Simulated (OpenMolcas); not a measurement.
# Ir⁴⁺ among point charges: CASSCF and CASPT2 levels and susceptibility, part 2 of 2

Aim: the splitting of the states of Ir⁴⁺ in the field of 6 point charges, its lowest levels with spin-orbit coupling and its magnetic susceptibility.

OpenMolcas 26.06; ANO-RCC-VTZP, DKH2, active space 5 electrons in 5 orbitals (5d), orbitals: per spin and parity. Surroundings: 6 point charges of -0.65 e arranged as a tetragonal octahedron (D4h), 2.23 Å from the ion, with the axial distance 2.654 Å. The steps go on from the part before.

### Step 7. CASPT2: IPEA 0.25, imaginary shift 0.1 (closed shells correlated: 5s 5p)

a.inp reads:

```
>>> COPY JOB001 $Project.JobIph
&CASPT2
Multistate=1 1
Frozen=14 16
IPEA=0.25
Imaginary=0.1
MaxIter=60
WThr=0.0 0.3 0.05
PrWF=0.5
NoMix
>>> COPY JOB002 $Project.JobIph
&CASPT2
Multistate=24 1 2 3 4 5 6 7 8 9 10 11 12 13 14 15 16 17 18 19 20 21 22
23 24
NoMult
Frozen=14 16
IPEA=0.25
Imaginary=0.1
MaxIter=60
WThr=0.0 0.3 0.05
PrWF=0.5
NoMix
>>> COPY JOB003 $Project.JobIph
&CASPT2
Multistate=75 1 2 3 4 5 6 7 8 9 10 11 12 13 14 15 16 17 18 19 20 21 22
23 24 25 26 27 28 29 30 31 32 33 34 35 36 37 38 39 40 41 42 43 44 45 46
47 48 49 50 51 52 53 54 55 56 57 58 59 60 61 62 63 64 65 66 67 68 69 70
71 72 73 74 75
NoMult
Frozen=14 16
IPEA=0.25
Imaginary=0.1
MaxIter=60
WThr=0.0 0.3 0.05
PrWF=0.5
NoMix
```

Command:

```sh
> OMP_NUM_THREADS=1 MOLCAS_MEM=1689 MOLCAS_PROJECT=a pymolcas a.inp > a.log
```

The program printed:

```text
Orbital specifications:
      -----------------------

      Symmetry species                           1   2
                                                ag  au
      Frozen orbitals                           14  16
      Inactive orbitals                          1   3
      Active orbitals                            5   0
      Secondary orbitals                        22  23
      Deleted orbitals                           0   0
      Number of basis functions                 42  42
Type of calculation                        SS-CASPT2
      Fock operator                              state-specific
      IPEA shift                                 0.25
      Real shift                                 0.00
      Imaginary shift                            0.10
      The input orbitals will be transformed to quasi-canonical
Reference energy:      -17810.8280202690
      E2 (Non-variational):      -0.2875782925
      Shift correction:          -0.0000822874
      E2 (Variational):          -0.2876605799
      Total energy:          -17811.1156808489
      Residual norm:              0.0000000742
      Reference weight:           0.95684
      Contributions to the CASPT2 correlation energy
      Active & Virtual Only:         -0.0518189866
      One Inactive Excited:          -0.1507525878
      Two Inactive Excited:          -0.0850067181
::    CASPT2 Root  1     Total energy: -17811.11568085
Orbital specifications:
      -----------------------

      Symmetry species                           1   2
                                                ag  au
      Frozen orbitals                           14  16
      Inactive orbitals                          1   3
      Active orbitals                            5   0
      Secondary orbitals                        22  23
      Deleted orbitals                           0   0
      Number of basis functions                 42  42
Type of calculation                        SS-CASPT2
      Fock operator                              state-specific
      IPEA shift                                 0.25
      Real shift                                 0.00
      Imaginary shift                            0.10
      The input orbitals will be transformed to quasi-canonical
Reference energy:      -17810.7037725022
      E2 (Non-variational):      -0.3021627800
      Shift correction:          -0.0001157904
      E2 (Variational):          -0.3022785704
      Total energy:          -17811.0060510726
      Residual norm:              0.0000000679
      Reference weight:           0.95237
      Contributions to the CASPT2 correlation energy
      Active & Virtual Only:         -0.0631864366
      One Inactive Excited:          -0.1535947814
      Two Inactive Excited:          -0.0853815620
Reference energy:      -17810.7027743337
      E2 (Non-variational):      -0.3029320152
      Shift correction:          -0.0001095539
      E2 (Variational):          -0.3030415692
      Total energy:          -17811.0058159029
      Residual norm:              0.0000000454
      Reference weight:           0.95228
      Contributions to the CASPT2 correlation energy
      Active & Virtual Only:         -0.0634160768
      One Inactive Excited:          -0.1545500669
      Two Inactive Excited:          -0.0849658716
::    CASPT2 Root  1     Total energy: -17811.00605107
::    CASPT2 Root  2     Total energy: -17811.00581590
::    CASPT2 Root  3     Total energy: -17811.00581590
::    CASPT2 Root  4     Total energy: -17811.00428906
::    CASPT2 Root  5     Total energy: -17811.00449443
::    CASPT2 Root  6     Total energy: -17811.00432913
::    CASPT2 Root  7     Total energy: -17811.00432913
::    CASPT2 Root  8     Total energy: -17811.00416135
::    CASPT2 Root  9     Total energy: -17811.00290736
::    CASPT2 Root 10     Total energy: -17810.98726572
::    CASPT2 Root 11     Total energy: -17810.98726571
::    CASPT2 Root 12     Total energy: -17810.98191714
::    CASPT2 Root 13     Total energy: -17810.98387001
::    CASPT2 Root 14     Total energy: -17810.98345881
::    CASPT2 Root 15     Total energy: -17810.98051799
::    CASPT2 Root 16     Total energy: -17810.98051800
::    CASPT2 Root 17     Total energy: -17810.98307580
::    CASPT2 Root 18     Total energy: -17810.93248380
::    CASPT2 Root 19     Total energy: -17810.93184569
::    CASPT2 Root 20     Total energy: -17810.93216126
::    CASPT2 Root 21     Total energy: -17810.93216125
::    CASPT2 Root 22     Total energy: -17810.92983540
::    CASPT2 Root 23     Total energy: -17810.92894560
::    CASPT2 Root 24     Total energy: -17810.92894559
Orbital specifications:
      -----------------------

      Symmetry species                           1   2
                                                ag  au
      Frozen orbitals                           14  16
      Inactive orbitals                          1   3
      Active orbitals                            5   0
      Secondary orbitals                        22  23
      Deleted orbitals                           0   0
      Number of basis functions                 42  42
Type of calculation                        SS-CASPT2
      Fock operator                              state-specific
      IPEA shift                                 0.25
      Real shift                                 0.00
      Imaginary shift                            0.10
      The input orbitals will be transformed to quasi-canonical
Reference energy:      -17810.6478113942
      E2 (Non-variational):      -0.3048293003
      Shift correction:          -0.0000981106
      E2 (Variational):          -0.3049274108
      Total energy:          -17810.9527388050
      Residual norm:              0.0000006660
      Reference weight:           0.95257
      Contributions to the CASPT2 correlation energy
      Active & Virtual Only:         -0.0630119890
      One Inactive Excited:          -0.1603963798
      Two Inactive Excited:          -0.0814209314
Reference energy:      -17810.6475618747
      E2 (Non-variational):      -0.3051146624
      Shift correction:          -0.0000978835
      E2 (Variational):          -0.3052125460
      Total energy:          -17810.9527744206
      Residual norm:              0.0000006636
      Reference weight:           0.95248
      Contributions to the CASPT2 correlation energy
      Active & Virtual Only:         -0.0631296984
      One Inactive Excited:          -0.1605867235
      Two Inactive Excited:          -0.0813982406
::    CASPT2 Root  1     Total energy: -17810.95273881
::    CASPT2 Root  2     Total energy: -17810.95277442
::    CASPT2 Root  3     Total energy: -17810.95277442
::    CASPT2 Root  4     Total energy: -17810.95226158
::    CASPT2 Root  5     Total energy: -17810.95223192
::    CASPT2 Root  6     Total energy: -17810.95318972
::    CASPT2 Root  7     Total energy: -17810.95153660
::    CASPT2 Root  8     Total energy: -17810.95153660
::    CASPT2 Root  9     Total energy: -17810.95110327
::    CASPT2 Root 10     Total energy: -17810.95142894
::    CASPT2 Root 11     Total energy: -17810.95142894
::    CASPT2 Root 12     Total energy: -17810.95091313
::    CASPT2 Root 13     Total energy: -17810.95083580
::    CASPT2 Root 14     Total energy: -17810.94040952
::    CASPT2 Root 15     Total energy: -17810.93659614
::    CASPT2 Root 16     Total energy: -17810.93659614
::    CASPT2 Root 17     Total energy: -17810.93602417
::    CASPT2 Root 18     Total energy: -17810.93466526
::    CASPT2 Root 19     Total energy: -17810.92904480
::    CASPT2 Root 20     Total energy: -17810.92904480
::    CASPT2 Root 21     Total energy: -17810.92882539
::    CASPT2 Root 22     Total energy: -17810.92742396
::    CASPT2 Root 23     Total energy: -17810.92742395
::    CASPT2 Root 24     Total energy: -17810.92786641
::    CASPT2 Root 25     Total energy: -17810.92354942
::    CASPT2 Root 26     Total energy: -17810.92020924
::    CASPT2 Root 27     Total energy: -17810.91930494
::    CASPT2 Root 28     Total energy: -17810.91930494
::    CASPT2 Root 29     Total energy: -17810.91739968
::    CASPT2 Root 30     Total energy: -17810.91582623
```

This run: 16 s of run time, 1 thread, shared host.

SS-CASPT2: lowest energy less the reference's lowest, -0.2877 hartree; reference weights 0.940 to 0.957.

States without spin-orbit coupling:

| state | degeneracy | E (cm-1) | free-ion L (%) |
| --- | --- | --- | --- |
| 6A1 | 1 | 0 | S (100) |
| 4A2 | 1 | 24061 | G (91) |
| 4E | 2 | 24113 | G (95) |
| 4B1 | 1 | 24403 | G (99) |
| 4E | 2 | 24439 | G (98) |
| 4A1 | 1 | 24448 | G (100) |
| 4B2 | 1 | 24476 | G (100) |
| 4A1 | 1 | 24751 | G (100) |
| 4E | 2 | 28184 | P (65) |
| 4A1 | 1 | 28929 | D (100) |
| 4B1 | 1 | 29019 | D (98) |
| 4B2 | 1 | 29103 | D (100) |
| 4A2 | 1 | 29358 | P (91) |
| 4E | 2 | 29665 | D (67) |
| 2B2 | 1 | 35663 | I (97) |
| 2E | 2 | 35754 | I (94) |
| 2B2 | 1 | 35762 | I (93) |
| 2A2 | 1 | 35866 | I (96) |
| 2B1 | 1 | 35873 | I (96) |
| 2E | 2 | 36025 | I (98) |
| 2E | 2 | 36049 | I (99) |
| 2B1 | 1 | 36121 | I (99) |
| 2A1 | 1 | 36162 | I (99) |
| 2A1 | 1 | 36179 | I (100) |

With spin-orbit coupling:

| E (cm-1) | Degeneracy | Label | 2S+1 | g |
| --- | --- | --- | --- | --- |
| 0 | 2 | E1/2 | 6 | 1.93 5.79 5.79 |
| 0 | 2 | E3/2 | 6 | 1.74 1.74 5.14 |
| 57 | 2 | E3/2 | 6 | 1.74 1.74 9.02 |
| 17450 | 2 | E3/2 | 4 | 1.46 1.46 2.31 |
| 17890 | 2 | E1/2 | 4 | 1.17 3.25 3.25 |
| 18930 | 2 | E3/2 | 4 | 1.52 1.52 4.21 |
| 23050 | 2 | E1/2 | 4 | 1.13 4.14 4.14 |
| 23240 | 2 | E3/2 | 4 | 1.05 1.05 2.65 |
| 23380 | 2 | E3/2 | 4 | 1.07 1.07 4.94 |
| 23970 | 2 | E1/2 | 4 | 1.79 1.79 2.21 |
| 24020 | 2 | E1/2 | 4 | 1.19 1.19 3.12 |
| 24270 | 2 | E3/2 | 4 | 0.11 0.11 6.89 |
| 24630 | 2 | E1/2 | 4 | 0.40 4.03 4.03 |
| 24760 | 2 | E3/2 | 4 | 1.53 6.10 6.10 |
| 24900 | 2 | E1/2 | 4 | 0.42 5.25 5.25 |
| 24920 | 2 | E3/2 | 4 | 1.11 6.58 6.58 |
| 25120 | 2 | E1/2 | 4 | 1.66 4.78 4.78 |
| 25260 | 2 | E3/2 | 4 | 0.57 0.57 3.89 |
| 25300 | 2 | E1/2 | 4 | 2.05 2.17 2.17 |
| 25730 | 2 | E3/2 | 4 | 0.62 0.62 3.78 |
| 25900 | 2 | E3/2 | 4 | 0.66 2.70 2.70 |
| 25990 | 2 | E3/2 | 4 | 1.87 1.88 1.88 |
| 26030 | 2 | E1/2 | 4 | 1.57 4.78 4.78 |
| 26060 | 2 | E1/2 | 4 | 0.82 0.82 7.99 |

Powder χT (cm³ K/mol): 3.50 at 2 K, 3.51 at 5 K, 3.58 at 10 K, 3.73 at 20 K, 3.95 at 50 K, 4.04 at 100 K, 4.06 at 150 K, 4.07 at 200 K, 4.08 at 250 K, 4.08 at 300 K.

### Step 8. The methods side by side

A. CASSCF
B. SS-CASPT2, IPEA 0.25, imaginary shift 0.1 (closed shells correlated: 5s 5p)

| method | ground state | first gap with spin-orbit (cm-1) | χT at 300 K |
| --- | --- | --- | --- |
| A | 6A1 | 21.5 | 4.16 |
| B | 6A1 | 0.3 | 4.08 |

### Step 9. What came out

What follows sums up all 2 parts.

| quantity | value |
| --- | --- |
| method | SS-CASPT2, IPEA 0.25, imaginary shift 0.1 (closed shells correlated: 5s 5p) |
| spin-free ground state | 6A1, 1-fold in its orbital part |
| lowest level | 2-fold E1/2, g = 1.93, 5.79, 5.79 |
| next level | 0.3 cm⁻¹ |
| χT at 300 K | 4.08 cm³ K/mol |
| effective moment at 300 K | 5.71 μB |

Cost by method:

| method | time of its own steps | time with the reference |
| --- | --- | --- |
| A. CASSCF | 23 s | 23 s |
| B. SS-CASPT2, IPEA 0.25, imaginary shift 0.1, +5s 5p | 16 s | 39 s |

Times are of one thread on a shared host.

**Reading.** An active space of the d shell alone favours high spin; real ions in strong fields can be low spin. The field of point charges can differ much from that of real complexes. With metal d orbitals alone active, the gaps between spin states are rough; where two lie within a few thousand cm-1, their order is open. This is an electrostatic model: the charges have no orbitals.

Time and hardware: of two timed runs behind this, the shorter needed 16 s of wall time and the longer 23 s, on one thread (processor not recorded).
